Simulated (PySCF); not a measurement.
# From one method to the next for I

Aim: see what other levels and later steps give for I.

The runs use PySCF 2.14.0; method and basis as typed in the scripts.

4 further runs of the same task are left out: 1 for a known fault of the program, 3 that didn't finish.

### 1 The atom

I: 1 atom, charge 0, spin multiplicity 2.

### 2 The run that the others are compared with

Input file input.py:

```python
from pyscf import gto, dft

mol = gto.M(
    atom='I 0 0 0',
    basis='x2c-svpall',
    charge=0,
    spin=1,
    symmetry=True,
    verbose=4,
)
mf = dft.ROKS(mol, xc='b3pw91')
mf = mf.sfx2c1e()
mf.kernel()
mf.analyze()
print('orbital energies (hartree):', mf.mo_energy[..., max(0, mol.nelec[1]-3):mol.nelec[0]+3].round(4))
```

The run is started by

```
$ OMP_NUM_THREADS=1 python input.py
```

Log:

```text
PySCF version 2.14.0

[INPUT] verbose = 4
[INPUT] num. atoms = 1
[INPUT] num. electrons = 53
[INPUT] charge = 0
[INPUT] spin (= nelec alpha-beta = 2S) = 1
[INPUT] symmetry True subgroup None
[INPUT] Mole.unit = angstrom
[INPUT] Symbol           X                Y                Z      unit          X                Y                Z       unit  Magmom
[INPUT]  1 I      0.000000000000   0.000000000000   0.000000000000 AA    0.000000000000   0.000000000000   0.000000000000 Bohr   0.0

nuclear repulsion = 0
point group symmetry = SO3
symmetry origin: [0. 0. 0.]
symmetry axis x: [1. 0. 0.]
symmetry axis y: [0. 1. 0.]
symmetry axis z: [0. 0. 1.]
num. orbitals of irrep s+0 = 6
num. orbitals of irrep p-1 = 5
num. orbitals of irrep p+0 = 5
num. orbitals of irrep p+1 = 5
num. orbitals of irrep d-2 = 3
num. orbitals of irrep d-1 = 3
num. orbitals of irrep d+0 = 3
num. orbitals of irrep d+1 = 3
num. orbitals of irrep d+2 = 3
number of shells = 3
number of NR pGTOs = 105
number of NR cGTOs = 36
basis = x2c-svpall
ecp = {}

******** <class 'pyscf.x2c.sfx2c1e.sfX2C1eSymAdaptedROKS'> ********
method = sfX2C1eSymAdaptedROKS
initial guess = minao
damping factor = 0
level_shift factor = 0
DIIS = <class 'pyscf.scf.diis.CDIIS'>
diis_start_cycle = 1
diis_space = 8
diis_damp = 0
SCF conv_tol = 1e-09
SCF conv_tol_grad = None
SCF max_cycles = 50
direct_scf = True
direct_scf_tol = 1e-13
num. doubly occ = 26  num. singly occ = 1
XC library pyscf.dft.libxc version 7.0.0
    S. Lehtola, C. Steigemann, M. J.T. Oliveira, and M. A.L. Marques.,  SoftwareX 7, 1–5 (2018)
XC functionals = b3pw91
    A. D. Becke.,  J. Chem. Phys. 98, 5648 (1993)
radial grids:
    Treutler-Ahlrichs [JCP 102, 346 (1995); DOI:10.1063/1.469408] (M4) radial grids

becke partition: Becke, JCP 88, 2547 (1988); DOI:10.1063/1.454033
pruning grids: <function nwchem_prune>
grids dens level: 3
symmetrized grids: True
atomic radii adjust function: <function treutler_atomic_radii_adjust>
small_rho_cutoff = 0

******** <class 'pyscf.x2c.sfx2c1e.SpinFreeX2CHelper'> ********
approx = 1e
xuncontract = 1
Freeze 0 electrons in irreps []
    53 free electrons in irreps s+0 p-1 p+0 p+1 d-2 d-1 d+0 d+1 d+2
Set gradient conv threshold to 3.16228e-05
tot grids = 21960
init E= -7114.97453792994
HOMO (p-1) = -0.304186800713835  LUMO (s+0) = 0.194374689269624
cycle= 1 E= -7115.13766457698  delta_E= -0.163  |g|= 0.0617  |ddm|= 0.98
HOMO (p-1) = -0.262435415212602  LUMO (s+0) = 0.220416022158719
cycle= 2 E= -7115.13844249366  delta_E= -0.000778  |g|= 0.0339  |ddm|= 0.158
HOMO (p-1) = -0.271120850013936  LUMO (s+0) = 0.214266514169935
cycle= 3 E= -7115.13873089895  delta_E= -0.000288  |g|= 0.000658  |ddm|= 0.0568
HOMO (p-1) = -0.270985634683443  LUMO (s+0) = 0.214283267087489
cycle= 4 E= -7115.13873109319  delta_E= -1.94e-07  |g|= 6.58e-05  |ddm|= 0.0014
HOMO (p-1) = -0.27095543649514  LUMO (s+0) = 0.214300716457889
cycle= 5 E= -7115.13873109459  delta_E= -1.4e-09  |g|= 3.36e-06  |ddm|= 0.00013
HOMO (p-1) = -0.270957040601597  LUMO (s+0) = 0.214299623174555
cycle= 6 E= -7115.1387310946  delta_E= -5.46e-12  |g|= 6.15e-09  |ddm|= 6.97e-06
HOMO (p-1) = -0.270957036750572  LUMO (s+0) = 0.214299625104538
Extra cycle  E= -7115.13873109459  delta_E= 1.82e-12  |g|= 2.61e-09  |ddm|= 1.69e-08
converged SCF energy = -7115.13873109459
**** SCF Summaries ****
Total Energy =                       -7115.138731094593822
Nuclear Repulsion Energy =               0.000000000000000
One-electron Energy =                -9750.279896096029915
Two-electron Energy =                 2635.141165001436548
Two-electron Coulomb Energy =         2818.479521899085739
DFT Exchange-Correlation Energy =     -183.338356897649248
Wave-function symmetry = SO3
occupancy for each irrep:    s+0  p-1  p+0  p+1  d-2  d-1  d+0  d+1  d+2
double occ                     5    3    4    4    2    2    2    2    2
single occ                     0    1    0    0    0    0    0    0    0
**** MO energy ****
                          Roothaan           | alpha              | beta
MO #1   (s+0 #1 ) energy= -1212.77531837154  | -1212.77597567585  | -1212.77466106723  occ= 2
MO #2   (s+0 #2 ) energy= -188.166296957902  | -188.166691629653  | -188.165902286152  occ= 2
MO #3   (p-1 #1 ) energy= -169.04628942798   | -169.047715496497  | -169.044863359464  occ= 2
MO #4   (p+1 #1 ) energy= -169.04385659278   | -169.044121983526  | -169.043591202036  occ= 2
MO #5   (p+0 #1 ) energy= -169.043850279999  | -169.044115670804  | -169.043584889195  occ= 2
MO #6   (s+0 #3 ) energy= -38.3467709415693  | -38.3474716826759  | -38.3460702004624  occ= 2
MO #7   (p-1 #2 ) energy= -32.1021077521859  | -32.1039641345905  | -32.1002513697813  occ= 2
MO #8   (p+1 #2 ) energy= -32.0945241326647  | -32.0948916915706  | -32.0941565737589  occ= 2
MO #9   (p+0 #2 ) energy= -32.0945111541427  | -32.0948787134761  | -32.0941435948094  occ= 2
MO #10  (d-2 #1 ) energy= -22.6591319329566  | -22.6600182249898  | -22.6582456409235  occ= 2
MO #11  (d+2 #1 ) energy= -22.6591309642064  | -22.6600179345479  | -22.6582439938648  occ= 2
MO #12  (d-1 #1 ) energy= -22.6591240466117  | -22.660010339932   | -22.6582377532915  occ= 2
MO #13  (d+0 #1 ) energy= -22.6555602554786  | -22.6559986978469  | -22.6551218131104  occ= 2
MO #14  (d+1 #1 ) energy= -22.6537828259302  | -22.6539970137166  | -22.6535686381437  occ= 2
MO #15  (s+0 #4 ) energy= -6.88383718209202  | -6.88572277553219  | -6.88195158865162  occ= 2
MO #16  (p-1 #3 ) energy= -4.91107437011493  | -4.91544166294637  | -4.90670707728345  occ= 2
MO #17  (p+1 #3 ) energy= -4.89068657921109  | -4.89154891306887  | -4.88982424535334  occ= 2
MO #18  (p+0 #3 ) energy= -4.8906764120281   | -4.89153874447721  | -4.88981407957903  occ= 2
MO #19  (d-2 #2 ) energy= -1.96561319748698  | -1.9689047457823   | -1.96232164919167  occ= 2
MO #20  (d-1 #2 ) energy= -1.96560734690969  | -1.96889888080984  | -1.96231581300954  occ= 2
MO #21  (d+2 #2 ) energy= -1.96552634941026  | -1.96891492818022  | -1.9621377706403   occ= 2
MO #22  (d+0 #2 ) energy= -1.95385065740798  | -1.95546827182462  | -1.95223304299136  occ= 2
MO #23  (d+1 #2 ) energy= -1.9480187645439   | -1.94875177092533  | -1.94728575816248  occ= 2
MO #24  (s+0 #5 ) energy= -0.68895824448792  | -0.707039386682817 | -0.670877102292976 occ= 2
MO #25  (p+0 #4 ) energy= -0.280340550144865 | -0.287214875015537 | -0.273466225274162 occ= 2
MO #26  (p+1 #4 ) energy= -0.280338992763694 | -0.287213362420548 | -0.273464623106837 occ= 2
MO #27  (p-1 #4 ) energy= -0.270957036750572 | -0.330578950630671 | -0.211335122978763 occ= 1
MO #28  (s+0 #6 ) energy= 0.214299625104538  | 0.20651720609432   | 0.222082044114782  occ= 0
MO #29  (d-1 #3 ) energy= 0.335379329504382  | 0.316640858933924  | 0.354117800074848  occ= 0
MO #30  (d-2 #3 ) energy= 0.335381616754844  | 0.316643005551453  | 0.354120227958231  occ= 0
MO #31  (d+2 #3 ) energy= 0.338014169192346  | 0.316997220529251  | 0.359031117855438  occ= 0
MO #32  (d+0 #3 ) energy= 0.346594595618246  | 0.33713486797025   | 0.356054323266241  occ= 0
MO #33  (d+1 #3 ) energy= 0.350887015544282  | 0.347206801480353  | 0.354567229608213  occ= 0
MO #34  (p-1 #5 ) energy= 0.497124549773063  | 0.478162873619414  | 0.516086226034857  occ= 0
MO #35  (p+0 #5 ) energy= 0.513669871645084  | 0.509778485138054  | 0.517561258152102  occ= 0
MO #36  (p+1 #5 ) energy= 0.513670763378184  | 0.509779352452676  | 0.517562174303698  occ= 0
 ** Mulliken pop on meta-lowdin orthogonal AOs  **
 ** Mulliken pop  **
pop of  0 I 1s            2.00000
pop of  0 I 2s            2.00000
pop of  0 I 3s            2.00000
pop of  0 I 4s            2.00000
pop of  0 I 5s            1.99774
pop of  0 I 6s            0.00226
pop of  0 I 2px           2.00000
pop of  0 I 2py           2.00000
pop of  0 I 2pz           2.00000
pop of  0 I 3px           2.00000
pop of  0 I 3py           2.00000
pop of  0 I 3pz           2.00000
pop of  0 I 4px           2.00000
pop of  0 I 4py           2.00000
pop of  0 I 4pz           2.00000
pop of  0 I 5px           1.99956
pop of  0 I 5py           0.99909
pop of  0 I 5pz           1.99956
pop of  0 I 6px           0.00044
pop of  0 I 6py           0.00092
pop of  0 I 6pz           0.00044
pop of  0 I 3dxy          2.00000
pop of  0 I 3dyz          2.00000
pop of  0 I 3dz^2         2.00000
pop of  0 I 3dxz          2.00000
pop of  0 I 3dx2-y2       2.00000
pop of  0 I 4dxy          1.99999
pop of  0 I 4dyz          1.99999
pop of  0 I 4dz^2         2.00000
pop of  0 I 4dxz          2.00000
pop of  0 I 4dx2-y2       2.00000
pop of  0 I 5dxy          0.00001
pop of  0 I 5dyz          0.00001
pop of  0 I 5dz^2         0.00000
pop of  0 I 5dxz          0.00000
pop of  0 I 5dx2-y2       0.00001
 ** Mulliken atomic charges  **
charge of    0I =      0.00000
Dipole moment(X, Y, Z, Debye):  0.00000,  0.00000,  0.00000
orbital energies (hartree): [-0.689  -0.2803 -0.2803 -0.271   0.2143  0.3354  0.3354]
```

It took 1.7 s on 1 thread of Arm Neoverse V2, shared host; peak memory 0.16 GiB.

In short: E(SCF) = -7115.138731 Eh, 6 cycles.

### 3 MP2 (UHF)

Edit 1 changes step after the SCF: analyze → mp2; SCF type: ROKS → UHF; functional: b3pw91 → none (Hartree–Fock); frozen orbitals: none → 18.

Input file input.py:

```python
from pyscf import gto, scf, mp

mol = gto.M(
    atom='I 0 0 0',
    basis='x2c-svpall',
    charge=0,
    spin=1,
    symmetry=True,
    verbose=4,
)
mf = scf.UHF(mol)
mf = mf.sfx2c1e()
mf.kernel()
mp.MP2(mf, frozen=18).kernel()
mf.dip_moment()
print('orbital energies (hartree):', [e[max(0, n-3):n+3].round(4) for e, n in zip(mf.mo_energy, mol.nelec)])
```

The run is started by

```
$ OMP_NUM_THREADS=1 python input.py
```

Log:

```text
[lines on the frontier levels of each cycle are left out]
PySCF version 2.14.0

[INPUT] verbose = 4
[INPUT] num. atoms = 1
[INPUT] num. electrons = 53
[INPUT] charge = 0
[INPUT] spin (= nelec alpha-beta = 2S) = 1
[INPUT] symmetry True subgroup None
[INPUT] Mole.unit = angstrom
[INPUT] Symbol           X                Y                Z      unit          X                Y                Z       unit  Magmom
[INPUT]  1 I      0.000000000000   0.000000000000   0.000000000000 AA    0.000000000000   0.000000000000   0.000000000000 Bohr   0.0

nuclear repulsion = 0
point group symmetry = SO3
symmetry origin: [0. 0. 0.]
symmetry axis x: [1. 0. 0.]
symmetry axis y: [0. 1. 0.]
symmetry axis z: [0. 0. 1.]
num. orbitals of irrep s+0 = 6
num. orbitals of irrep p-1 = 5
num. orbitals of irrep p+0 = 5
num. orbitals of irrep p+1 = 5
num. orbitals of irrep d-2 = 3
num. orbitals of irrep d-1 = 3
num. orbitals of irrep d+0 = 3
num. orbitals of irrep d+1 = 3
num. orbitals of irrep d+2 = 3
number of shells = 3
number of NR pGTOs = 105
number of NR cGTOs = 36
basis = x2c-svpall
ecp = {}

******** <class 'pyscf.x2c.sfx2c1e.sfX2C1eSymAdaptedUHF'> ********
method = sfX2C1eSymAdaptedUHF
initial guess = minao
damping factor = 0
level_shift factor = 0
DIIS = <class 'pyscf.scf.diis.CDIIS'>
diis_start_cycle = 1
diis_space = 8
diis_damp = 0
SCF conv_tol = 1e-09
SCF conv_tol_grad = None
SCF max_cycles = 50
direct_scf = True
direct_scf_tol = 1e-13
number electrons alpha = 27  beta = 26

******** <class 'pyscf.x2c.sfx2c1e.SpinFreeX2CHelper'> ********
approx = 1e
xuncontract = 1
Freeze 0 electrons in irreps []
    53 free electrons in irreps s+0 p-1 p+0 p+1 d-2 d-1 d+0 d+1 d+2
Set gradient conv threshold to 3.16228e-05
init E= -7111.79012667802

cycle= 1 E= -7112.06924869331  delta_E= -0.279  |g|= 0.0327  |ddm|= 0.868
cycle= 2 E= -7112.0698796274  delta_E= -0.000631  |g|= 0.00679  |ddm|= 0.0588
cycle= 3 E= -7112.06991535614  delta_E= -3.57e-05  |g|= 0.0016  |ddm|= 0.0178
cycle= 4 E= -7112.06991772184  delta_E= -2.37e-06  |g|= 0.00058  |ddm|= 0.00438
cycle= 5 E= -7112.06991822583  delta_E= -5.04e-07  |g|= 0.000123  |ddm|= 0.00301
cycle= 6 E= -7112.06991824946  delta_E= -2.36e-08  |g|= 1.55e-05  |ddm|= 0.000803
cycle= 7 E= -7112.06991824979  delta_E= -3.33e-10  |g|= 1.74e-06  |ddm|= 7.7e-05
Extra cycle  E= -7112.06991824979  delta_E= -1.82e-12  |g|= 5.53e-07  |ddm|= 4.75e-06
converged SCF energy = -7112.06991824979  <S^2> = 0.75025898  2S+1 = 2.000259

******** <class 'pyscf.mp.ump2.UMP2'> ********
nocc = (np.int64(9), np.int64(8)), nmo = (18, 18)
frozen orbitals 18
E(UMP2) = -7112.16193655258  E_corr = -0.0920183027911656
E(SCS-UMP2) = -7112.1569059898  E_corr = -0.0869877400063319
E_corr(same-spin) = -0.0270394884727694
E_corr(oppo-spin) = -0.0649788143183962
Dipole moment(X, Y, Z, Debye):  0.00000,  0.00000,  0.00000
orbital energies (hartree): [array([-0.446 , -0.3975, -0.3975,  0.3594,  0.4885,  0.4885]), array([-0.8264, -0.3723, -0.3722, -0.0492,  0.3768,  0.5318])]
```

Wall time 1.1 s (1 thread of Arm Neoverse V2, shared host).

Result: E(SCF) = -7112.069918 Eh, 7 cycles, E(MP2) − E(SCF) = -0.09202 Eh, ⟨S²⟩ = 0.750.

### 4 Stability test (UKS)

Edit 2 changes step after the SCF: analyze → stability; SCF type: ROKS → UKS; point-group symmetry: on → off.

Input file input.py:

```python
from pyscf import gto, dft

mol = gto.M(
    atom='I 0 0 0',
    basis='x2c-svpall',
    charge=0,
    spin=1,
    verbose=4,
)
mf = dft.UKS(mol, xc='b3pw91')
mf = mf.sfx2c1e()
mf.kernel()
mf.stability(internal=True, external=True)
mf.dip_moment()
print('orbital energies (hartree):', [e[max(0, n-3):n+3].round(4) for e, n in zip(mf.mo_energy, mol.nelec)])
```

The run is started by

```
$ OMP_NUM_THREADS=1 python input.py
```

Log:

```text
PySCF version 2.14.0

[INPUT] verbose = 4
[INPUT] num. atoms = 1
[INPUT] num. electrons = 53
[INPUT] charge = 0
[INPUT] spin (= nelec alpha-beta = 2S) = 1
[INPUT] symmetry False subgroup None
[INPUT] Mole.unit = angstrom
[INPUT] Symbol           X                Y                Z      unit          X                Y                Z       unit  Magmom
[INPUT]  1 I      0.000000000000   0.000000000000   0.000000000000 AA    0.000000000000   0.000000000000   0.000000000000 Bohr   0.0

nuclear repulsion = 0
number of shells = 3
number of NR pGTOs = 105
number of NR cGTOs = 36
basis = x2c-svpall
ecp = {}

******** <class 'pyscf.x2c.sfx2c1e.sfX2C1eUKS'> ********
method = sfX2C1eUKS
initial guess = minao
damping factor = 0
level_shift factor = 0
DIIS = <class 'pyscf.scf.diis.CDIIS'>
diis_start_cycle = 1
diis_space = 8
diis_damp = 0
SCF conv_tol = 1e-09
SCF conv_tol_grad = None
SCF max_cycles = 50
direct_scf = True
direct_scf_tol = 1e-13
number electrons alpha = 27  beta = 26
XC library pyscf.dft.libxc version 7.0.0
    S. Lehtola, C. Steigemann, M. J.T. Oliveira, and M. A.L. Marques.,  SoftwareX 7, 1–5 (2018)
XC functionals = b3pw91
    A. D. Becke.,  J. Chem. Phys. 98, 5648 (1993)
radial grids:
    Treutler-Ahlrichs [JCP 102, 346 (1995); DOI:10.1063/1.469408] (M4) radial grids

becke partition: Becke, JCP 88, 2547 (1988); DOI:10.1063/1.454033
pruning grids: <function nwchem_prune>
grids dens level: 3
symmetrized grids: False
atomic radii adjust function: <function treutler_atomic_radii_adjust>
small_rho_cutoff = 0

******** <class 'pyscf.x2c.sfx2c1e.SpinFreeX2CHelper'> ********
approx = 1e
xuncontract = 1
Set gradient conv threshold to 3.16228e-05
tot grids = 21960
init E= -7114.97453792994
[... the frontier-level lines of each cycle are left out ...]

cycle= 1 E= -7115.13766457669  delta_E= -0.163  |g|= 0.055  |ddm|= 0.98
cycle= 2 E= -7115.13947830572  delta_E= -0.00181  |g|= 0.025  |ddm|= 0.173
cycle= 3 E= -7115.13977592319  delta_E= -0.000298  |g|= 0.00308  |ddm|= 0.0627
cycle= 4 E= -7115.13978124244  delta_E= -5.32e-06  |g|= 0.000104  |ddm|= 0.00691
cycle= 5 E= -7115.13978125492  delta_E= -1.25e-08  |g|= 1.01e-05  |ddm|= 0.000376
cycle= 6 E= -7115.13978125503  delta_E= -1.06e-10  |g|= 1.54e-06  |ddm|= 4.19e-05
Extra cycle  E= -7115.13978125503  delta_E= -7.28e-12  |g|= 6.87e-07  |ddm|= 7.22e-06
converged SCF energy = -7115.13978125503  <S^2> = 0.75158248  2S+1 = 2.0015819
uhf_internal: lowest eigs of H = [-1.07750884e-06  1.83100696e-06  7.16581369e-01]
<class 'pyscf.x2c.sfx2c1e.sfX2C1eUKS'> wavefunction is stable in the internal stability analysis
uhf_real2complex: lowest eigs of H = [-0.00121758 -0.00121757  0.39706923]
<class 'pyscf.x2c.sfx2c1e.sfX2C1eUKS'> wavefunction has an real -> complex instability
uhf_external: lowest eigs of H = [-0.03521487 -0.01471503 -0.01451683]
<class 'pyscf.x2c.sfx2c1e.sfX2C1eUKS'> wavefunction has an UHF/UKS -> GHF/GKS instability
Dipole moment(X, Y, Z, Debye):  0.00000, -0.00000, -0.00000
orbital energies (hartree): [array([-0.3311, -0.2871, -0.2871,  0.2062,  0.3082,  0.3166]), array([-0.6707, -0.2743, -0.2743, -0.2095,  0.222 ,  0.3533])]
```

It took 4.1 s on 1 thread of Arm Neoverse V2, shared host.

This run: E(SCF) = -7115.139781 Eh (-0.0286 eV from the base), 6 cycles, ⟨S²⟩ = 0.752, internal stable; real -> complex unstable; UHF/UKS -> GHF/GKS unstable.

### 5 MP2 (UHF)

Edit 3 changes step after the SCF: analyze → mp2; SCF type: ROKS → UHF; functional: b3pw91 → none (Hartree–Fock).

Input file input.py:

```python
from pyscf import gto, scf, mp

mol = gto.M(
    atom='I 0 0 0',
    basis='x2c-svpall',
    charge=0,
    spin=1,
    symmetry=True,
    verbose=4,
)
mf = scf.UHF(mol)
mf = mf.sfx2c1e()
mf.kernel()
mp.MP2(mf).kernel()
mf.dip_moment()
print('orbital energies (hartree):', [e[max(0, n-3):n+3].round(4) for e, n in zip(mf.mo_energy, mol.nelec)])
```

The run is started by

```
$ OMP_NUM_THREADS=1 python input.py
```

Log:

```text
[lines on the frontier levels of each cycle are left out]
PySCF version 2.14.0

[INPUT] verbose = 4
[INPUT] num. atoms = 1
[INPUT] num. electrons = 53
[INPUT] charge = 0
[INPUT] spin (= nelec alpha-beta = 2S) = 1
[INPUT] symmetry True subgroup None
[INPUT] Mole.unit = angstrom
[INPUT] Symbol           X                Y                Z      unit          X                Y                Z       unit  Magmom
[INPUT]  1 I      0.000000000000   0.000000000000   0.000000000000 AA    0.000000000000   0.000000000000   0.000000000000 Bohr   0.0

nuclear repulsion = 0
point group symmetry = SO3
symmetry origin: [0. 0. 0.]
symmetry axis x: [1. 0. 0.]
symmetry axis y: [0. 1. 0.]
symmetry axis z: [0. 0. 1.]
num. orbitals of irrep s+0 = 6
num. orbitals of irrep p-1 = 5
num. orbitals of irrep p+0 = 5
num. orbitals of irrep p+1 = 5
num. orbitals of irrep d-2 = 3
num. orbitals of irrep d-1 = 3
num. orbitals of irrep d+0 = 3
num. orbitals of irrep d+1 = 3
num. orbitals of irrep d+2 = 3
number of shells = 3
number of NR pGTOs = 105
number of NR cGTOs = 36
basis = x2c-svpall
ecp = {}

******** <class 'pyscf.x2c.sfx2c1e.sfX2C1eSymAdaptedUHF'> ********
method = sfX2C1eSymAdaptedUHF
initial guess = minao
damping factor = 0
level_shift factor = 0
DIIS = <class 'pyscf.scf.diis.CDIIS'>
diis_start_cycle = 1
diis_space = 8
diis_damp = 0
SCF conv_tol = 1e-09
SCF conv_tol_grad = None
SCF max_cycles = 50
direct_scf = True
direct_scf_tol = 1e-13
number electrons alpha = 27  beta = 26

******** <class 'pyscf.x2c.sfx2c1e.SpinFreeX2CHelper'> ********
approx = 1e
xuncontract = 1
Freeze 0 electrons in irreps []
    53 free electrons in irreps s+0 p-1 p+0 p+1 d-2 d-1 d+0 d+1 d+2
Set gradient conv threshold to 3.16228e-05
init E= -7111.79012667802

cycle= 1 E= -7112.06924869331  delta_E= -0.279  |g|= 0.0327  |ddm|= 0.868
cycle= 2 E= -7112.0698796274  delta_E= -0.000631  |g|= 0.00679  |ddm|= 0.0588
cycle= 3 E= -7112.06991535614  delta_E= -3.57e-05  |g|= 0.0016  |ddm|= 0.0178
cycle= 4 E= -7112.06991772184  delta_E= -2.37e-06  |g|= 0.00058  |ddm|= 0.00438
cycle= 5 E= -7112.06991822583  delta_E= -5.04e-07  |g|= 0.000123  |ddm|= 0.00301
cycle= 6 E= -7112.06991824946  delta_E= -2.36e-08  |g|= 1.55e-05  |ddm|= 0.000803
cycle= 7 E= -7112.06991824979  delta_E= -3.33e-10  |g|= 1.74e-06  |ddm|= 7.7e-05
Extra cycle  E= -7112.06991824979  delta_E= -1.82e-12  |g|= 5.53e-07  |ddm|= 4.75e-06
converged SCF energy = -7112.06991824979  <S^2> = 0.75025898  2S+1 = 2.000259

******** <class 'pyscf.mp.ump2.UMP2'> ********
nocc = (np.int64(27), np.int64(26)), nmo = (36, 36)
E(UMP2) = -7112.16925345855  E_corr = -0.099335208759843
E(SCS-UMP2) = -7112.16324415553  E_corr = -0.0933259057352621
E_corr(same-spin) = -0.0298573208960186
E_corr(oppo-spin) = -0.0694778878638243
Dipole moment(X, Y, Z, Debye):  0.00000,  0.00000,  0.00000
orbital energies (hartree): [array([-0.446 , -0.3975, -0.3975,  0.3594,  0.4885,  0.4885]), array([-0.8264, -0.3723, -0.3722, -0.0492,  0.3768,  0.5318])]
```

It took 1.1 s on 1 thread of Arm Neoverse V2, shared host.

This run: E(SCF) = -7112.069918 Eh, 7 cycles, E(MP2) − E(SCF) = -0.09934 Eh, ⟨S²⟩ = 0.750.

(Part 1 of 3 ends here.)
